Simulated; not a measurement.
# The ruthenium atom (quintet): density functionals in def2-SVP

Aim: run the ruthenium atom (quintet) with a set of functionals in one basis and compare levels, spin and time.

Method: def2-SVP, all electrons in the functionals, frozen cores in the correlation of double hybrids and RPA; program: unnamed code, Gaussian basis.

The runs, in order: SPW92, PBE, BLYP, revPBE, r2SCAN, B97M-V, PBE0, B3LYP, r2SCANh, r2SCAN0, BHLYP, CAM-B3LYP, wB97X-V, wB97M-V, HSE06, B2PLYP, PBE-QIDH, RPA-PBE.

**1. The atom**

A free atom, in its lowest state of this spin that the program finds. No spin-orbit coupling is included. Elements past krypton take def2 core potentials.

1 atom, charge 0, spin multiplicity 5.

No dispersion term is added; B97M-V, wB97X-V, wB97M-V hold VV10 nonlocal correlation. B3LYP takes the VWN-RPA correlation. HSE06 is the plane-wave form.

**2. SPW92 (unrestricted)**

in.yaml

```yaml
crystal:
  periodic: [false, false, false]
  atoms:
    - {symbol: Ru, position_ang: [0.000000, 0.000000, 0.000000]}
basis:
  gaussian: {orbitals: def2-SVP}
magnetization: {spin_polarized: true, initial_magnetization: 4}
hamiltonian: {xc: {name: SPW92}}
```

The run is started by

```
dft run in.yaml --threads 1 --pin off --events-out ev --progress --plain --max-ram 2393MiB
```

Output:

```text
Functional definition: SPW92
  name "SPW92"
  cite "Dirac, Proc. Camb. Phil. Soc. 26, 376 (1930) doi:10.1017/S0305004100016108"
  cite "Slater, Phys. Rev. 81, 385 (1951) doi:10.1103/PhysRev.81.385"
  cite "Perdew & Wang, Phys. Rev. B 45, 13244 (1992) doi:10.1103/PhysRevB.45.13244"
  exchange = slater_x
  correlation = pw_c
284 factors; their error is unknown
mean field evaluation 1: about -2570.9980 eV, gradient 1.8e1 eV
mean field evaluation 2: about -2563.5713 eV, gradient 4.3e1 eV
mean field evaluation 4: about -2572.9921 eV, gradient 5.2e0 eV
mean field evaluation 8: about -2573.4025 eV, gradient 4.6e-1 eV
mean field evaluation 16: about -2573.3894 eV, gradient 1.8e-3 eV
mean field evaluation 32: about -2573.3894 eV, gradient 1.9e-2 eV
mean field evaluation 64: about -2573.2864 eV, gradient 4.9e-1 eV
mean field evaluation 96: about -2572.7831 eV, gradient 7.6e0 eV
mean field evaluation 128: about -2573.3892 eV, gradient 3.2e-2 eV
mean field -2573.38935983 eV, -94.5703146678 hartree, gradient 2.5e-6 eV, S^2 6.000339; 11 other end points of the search recorded, 0 dependent functions left out
reference -2573.38938612 eV, -94.5703156339 hartree; 10, 6 occupied and 21, 25 virtual orbitals, 284 factors
Total energy: -2573.38938612 eV, -94.5703156339 hartree
```

It took 1 s on 1 thread of Intel Xeon 6975P-C, shared host.

From the report: ⟨S²⟩ of the determinant 6.000 (pure quintet: 6.00).

**3. PBE (unrestricted)**

in.yaml, as its differences from that of step 2:

```diff
@@ -7,2 +7,3 @@
 magnetization: {spin_polarized: true, initial_magnetization: 4}
-hamiltonian: {xc: {name: SPW92}}
+hamiltonian: {xc: {name: PBE}}
+output: {orbitals: {seedname: orbitals}}
```

The command is unchanged.

Output (excerpt; [...] marks lines left out):

```text
Functional definition: PBE
  name "PBE"
  cite "Perdew, Burke & Ernzerhof, Phys. Rev. Lett. 77, 3865 (1996) doi:10.1103/PhysRevLett.77.3865"
  parent pbe
[...]
284 factors; their error is unknown
[...]
mean field -2579.44168120 eV, -94.7927333755 hartree, gradient 1.1e-5 eV, S^2 6.000364; 10 other end points of the search recorded, 0 dependent functions left out
reference -2579.44171429 eV, -94.7927345919 hartree; 10, 6 occupied and 21, 25 virtual orbitals, 284 factors
Total energy: -2579.44171429 eV, -94.7927345919 hartree
```

It took 3 s on 1 thread of Intel Xeon 6975P-C, shared host.

From the report: ⟨S²⟩ of the determinant 6.000 (pure quintet: 6.00).

**4. BLYP (unrestricted)**

in.yaml, as its differences from that of step 3:

```diff
@@ -7,3 +7,2 @@
 magnetization: {spin_polarized: true, initial_magnetization: 4}
-hamiltonian: {xc: {name: PBE}}
-output: {orbitals: {seedname: orbitals}}
+hamiltonian: {xc: {name: BLYP}}
```

Launched as before.

Output (excerpt; [...] marks lines left out):

```text
Functional definition: BLYP
  name "BLYP"
  cite "Becke, Phys. Rev. A 38, 3098 (1988) doi:10.1103/PhysRevA.38.3098"
  cite "Lee, Yang & Parr, Phys. Rev. B 37, 785 (1988) doi:10.1103/PhysRevB.37.785"
[...]
284 factors; their error is unknown
[...]
mean field -2578.28835317 eV, -94.7503493522 hartree, gradient 5.8e-6 eV, S^2 6.000723; 11 other end points of the search recorded, 0 dependent functions left out
reference -2578.28855414 eV, -94.7503567379 hartree; 10, 6 occupied and 21, 25 virtual orbitals, 284 factors
Total energy: -2578.28855414 eV, -94.7503567379 hartree
```

Run time: 3.6 s. Hardware: 1 thread of Intel Xeon 6975P-C, shared host.

From the report: ⟨S²⟩ of the determinant 6.001 (pure quintet: 6.00).

**5. revPBE (unrestricted)**

in.yaml, as its differences from that of step 4:

```diff
@@ -7,2 +7,2 @@
 magnetization: {spin_polarized: true, initial_magnetization: 4}
-hamiltonian: {xc: {name: BLYP}}
+hamiltonian: {xc: {name: revPBE}}
```

Launched as before.

Output (excerpt; [...] marks lines left out):

```text
Functional definition: revPBE
  name "revPBE"
  cite "Zhang & Yang, Phys. Rev. Lett. 80, 890 (1998) doi:10.1103/PhysRevLett.80.890"
  cite "Perdew, Burke & Ernzerhof, Phys. Rev. Lett. 77, 3865 (1996) doi:10.1103/PhysRevLett.77.3865"
[...]
284 factors; their error is unknown
[...]
mean field -2580.66845512 eV, -94.8378164858 hartree, gradient 1.1e-5 eV, S^2 6.000393; 9 other end points of the search recorded, 0 dependent functions left out
reference -2580.66849628 eV, -94.8378179982 hartree; 10, 6 occupied and 21, 25 virtual orbitals, 284 factors
Total energy: -2580.66849628 eV, -94.8378179982 hartree
```

It took 3 s on 1 thread of Intel Xeon 6975P-C, shared host.

From the report: ⟨S²⟩ of the determinant 6.000 (pure quintet: 6.00).

**6. r2SCAN (unrestricted)**

in.yaml, as its differences from that of step 5:

```diff
@@ -7,2 +7,2 @@
 magnetization: {spin_polarized: true, initial_magnetization: 4}
-hamiltonian: {xc: {name: revPBE}}
+hamiltonian: {xc: {name: r2SCAN}}
```

The command is unchanged.

Output (excerpt; [...] marks lines left out):

```text
Functional definition: r2SCAN
  name "r2SCAN"
  cite "Furness, Kaplan, Ning, Perdew & Sun, J. Phys. Chem. Lett. 11, 8208 (2020) doi:10.1021/acs.jpclett.0c02405"
  cite "Furness, Kaplan, Ning, Perdew & Sun, J. Phys. Chem. Lett. 11, 9248 (2020) doi:10.1021/acs.jpclett.0c03077"
  parent r2scan
[...]
284 factors; their error is unknown
[...]
mean field -2580.02374547 eV, -94.8141238430 hartree, gradient 1.2e-5 eV, S^2 6.000898; 19 other end points of the search recorded, 0 dependent functions left out
reference -2580.02376308 eV, -94.8141244902 hartree; 10, 6 occupied and 21, 25 virtual orbitals, 284 factors
Total energy: -2580.02376308 eV, -94.8141244902 hartree
```

Run time: 6.5 s. Hardware: 1 thread of Intel Xeon 6975P-C, shared host.

From the report: ⟨S²⟩ of the determinant 6.001 (pure quintet: 6.00).

**7. B97M-V (unrestricted)**

in.yaml, as its differences from that of step 6:

```diff
@@ -7,2 +7,2 @@
 magnetization: {spin_polarized: true, initial_magnetization: 4}
-hamiltonian: {xc: {name: r2SCAN}}
+hamiltonian: {xc: {name: B97M-V}}
```

Same command.

Output (excerpt; [...] marks lines left out):

```text
Functional definition: B97M-V
  name "B97M-V"
  cite "Mardirossian & Head-Gordon, J. Chem. Phys. 142, 074111 (2015) doi:10.1063/1.4907719"
  cite "Becke, J. Chem. Phys. 107, 8554 (1997) doi:10.1063/1.475007"
  cite "Vydrov & Van Voorhis, J. Chem. Phys. 133, 244103 (2010) doi:10.1063/1.3521275"
  # Of w^i u^j: cxij and so on, Table III.
[...]
  gx(w, u) = cx00 + cx01*u + cx02*u^2 + (cx10 + cx11*u)*w
  gss(w, u) = css00 + css02*u^2 + css10*w + (css32*w^3 + css42*w^4)*u^2
  gos(w, u) = cos00 + cos01*u + cos03*u^3 + cos10*w + cos32*w^3*u^2
[...]
      + integral(e_c_pw_mod_opposite_spin*gos(b97_w_opposite, b97_u_opposite)) + vv10(b, c)
284 factors; their error is unknown
[...]
mean field -2579.16147131 eV, -94.7824358522 hartree, gradient 9.2e-6 eV, S^2 6.001194; 6 other end points of the search recorded, 0 dependent functions left out
reference -2579.16151656 eV, -94.7824375152 hartree; 10, 6 occupied and 21, 25 virtual orbitals, 284 factors
Total energy: -2579.16151656 eV, -94.7824375152 hartree
```

It took 4.1 s on 1 thread of Intel Xeon 6975P-C, shared host.

From the report: ⟨S²⟩ of the determinant 6.001 (pure quintet: 6.00).

**8. PBE0 (unrestricted)**

in.yaml, as its differences from that of step 7:

```diff
@@ -7,2 +7,3 @@
 magnetization: {spin_polarized: true, initial_magnetization: 4}
-hamiltonian: {xc: {name: B97M-V}}
+hamiltonian: {xc: {name: PBE0}}
+output: {orbitals: {seedname: orbitals}}
```

The command is unchanged.

Output (excerpt; [...] marks lines left out):

```text
Functional definition: PBE0
  name "PBE0"
  cite "Adamo & Barone, J. Chem. Phys. 110, 6158 (1999) doi:10.1063/1.478522"
  cite "Perdew, Burke & Ernzerhof, Phys. Rev. Lett. 77, 3865 (1996) doi:10.1103/PhysRevLett.77.3865"
  parent pbe
[...]
223 factors; integrals over basis functions are off by at most 2.4e-4 eV
[...]
mean field -2578.83394112 eV, -94.7703993398 hartree, gradient 1.1e-5 eV, S^2 6.000793; 6 other end points of the search recorded, 0 dependent functions left out
reference -2578.83396542 eV, -94.7704002327 hartree; 10, 6 occupied and 21, 25 virtual orbitals, 223 factors
Total energy: -2578.83396542 eV, -94.7704002327 hartree
```

It took 0.69 s on 1 thread of Intel Xeon 6975P-C, shared host.

From the report: ⟨S²⟩ of the determinant 6.001 (pure quintet: 6.00).

**9. B3LYP (unrestricted)**

in.yaml, as its differences from that of step 8:

```diff
@@ -7,3 +7,2 @@
 magnetization: {spin_polarized: true, initial_magnetization: 4}
-hamiltonian: {xc: {name: PBE0}}
-output: {orbitals: {seedname: orbitals}}
+hamiltonian: {xc: {name: B3LYP}}
```

The command is unchanged.

Output (excerpt; [...] marks lines left out):

```text
Functional definition: B3LYP
  name "B3LYP"
  cite "Stephens, Devlin, Chabalowski & Frisch, J. Phys. Chem. 98, 11623 (1994) doi:10.1021/j100096a001"
  cite "Becke, Phys. Rev. A 38, 3098 (1988) doi:10.1103/PhysRevA.38.3098"
  cite "Lee, Yang & Parr, Phys. Rev. B 37, 785 (1988) doi:10.1103/PhysRevB.37.785"
  cite "Vosko, Wilk & Nusair, Can. J. Phys. 58, 1200 (1980) doi:10.1139/p80-159"
[...]
223 factors; integrals over basis functions are off by at most 2.4e-4 eV
[...]
mean field -2580.03734223 eV, -94.8146235149 hartree, gradient 3.0e-5 eV, S^2 6.001074; 6 other end points of the search recorded, 0 dependent functions left out
reference -2580.03749212 eV, -94.8146290233 hartree; 10, 6 occupied and 21, 25 virtual orbitals, 223 factors
Total energy: -2580.03749212 eV, -94.8146290233 hartree
```

Run time: 0.75 s. Hardware: 1 thread of Intel Xeon 6975P-C, shared host.

From the report: ⟨S²⟩ of the determinant 6.001 (pure quintet: 6.00).

**10. r2SCANh (unrestricted)**

in.yaml, as its differences from that of step 9:

```diff
@@ -7,2 +7,2 @@
 magnetization: {spin_polarized: true, initial_magnetization: 4}
-hamiltonian: {xc: {name: B3LYP}}
+hamiltonian: {xc: {name: r2SCANh}}
```

Same command.

Output (excerpt; [...] marks lines left out):

```text
Functional definition: r2SCANh
  name "r2SCANh"
  cite "Bursch, Neugebauer, Ehlert & Grimme, J. Chem. Phys. 156, 134105 (2022) doi:10.1063/5.0086040"
  cite "Furness, Kaplan, Ning, Perdew & Sun, J. Phys. Chem. Lett. 11, 8208 (2020) doi:10.1021/acs.jpclett.0c02405"
  cite "Furness, Kaplan, Ning, Perdew & Sun, J. Phys. Chem. Lett. 11, 9248 (2020) doi:10.1021/acs.jpclett.0c03077"
  parent r2scan
[...]
223 factors; integrals over basis functions are off by at most 2.4e-4 eV
[...]
mean field -2579.61861449 eV, -94.7992355543 hartree, gradient 6.5e-6 eV, S^2 6.001063; 4 other end points of the search recorded, 0 dependent functions left out
reference -2579.61863023 eV, -94.7992361326 hartree; 10, 6 occupied and 21, 25 virtual orbitals, 223 factors
Total energy: -2579.61863023 eV, -94.7992361326 hartree
```

Run time: 1.3 s. Hardware: 1 thread of Intel Xeon 6975P-C, shared host.

From the report: ⟨S²⟩ of the determinant 6.001 (pure quintet: 6.00).

**11. r2SCAN0 (unrestricted)**

in.yaml, as its differences from that of step 10:

```diff
@@ -7,2 +7,2 @@
 magnetization: {spin_polarized: true, initial_magnetization: 4}
-hamiltonian: {xc: {name: r2SCANh}}
+hamiltonian: {xc: {name: r2SCAN0}}
```

Same command.

Output (excerpt; [...] marks lines left out):

```text
Functional definition: r2SCAN0
  name "r2SCAN0"
  cite "Bursch, Neugebauer, Ehlert & Grimme, J. Chem. Phys. 156, 134105 (2022) doi:10.1063/5.0086040"
  cite "Furness, Kaplan, Ning, Perdew & Sun, J. Phys. Chem. Lett. 11, 8208 (2020) doi:10.1021/acs.jpclett.0c02405"
  cite "Furness, Kaplan, Ning, Perdew & Sun, J. Phys. Chem. Lett. 11, 9248 (2020) doi:10.1021/acs.jpclett.0c03077"
  parent r2scan
[...]
223 factors; integrals over basis functions are off by at most 2.4e-4 eV
[...]
mean field -2579.02089596 eV, -94.7772698035 hartree, gradient 1.9e-5 eV, S^2 6.001332; 4 other end points of the search recorded, 0 dependent functions left out
reference -2579.02090896 eV, -94.7772702810 hartree; 10, 6 occupied and 21, 25 virtual orbitals, 223 factors
Total energy: -2579.02090896 eV, -94.7772702810 hartree
```

Wall time 1.2 s (1 thread of Intel Xeon 6975P-C, shared host).

From the report: ⟨S²⟩ of the determinant 6.001 (pure quintet: 6.00).

(Continued in part 2 of 2.)
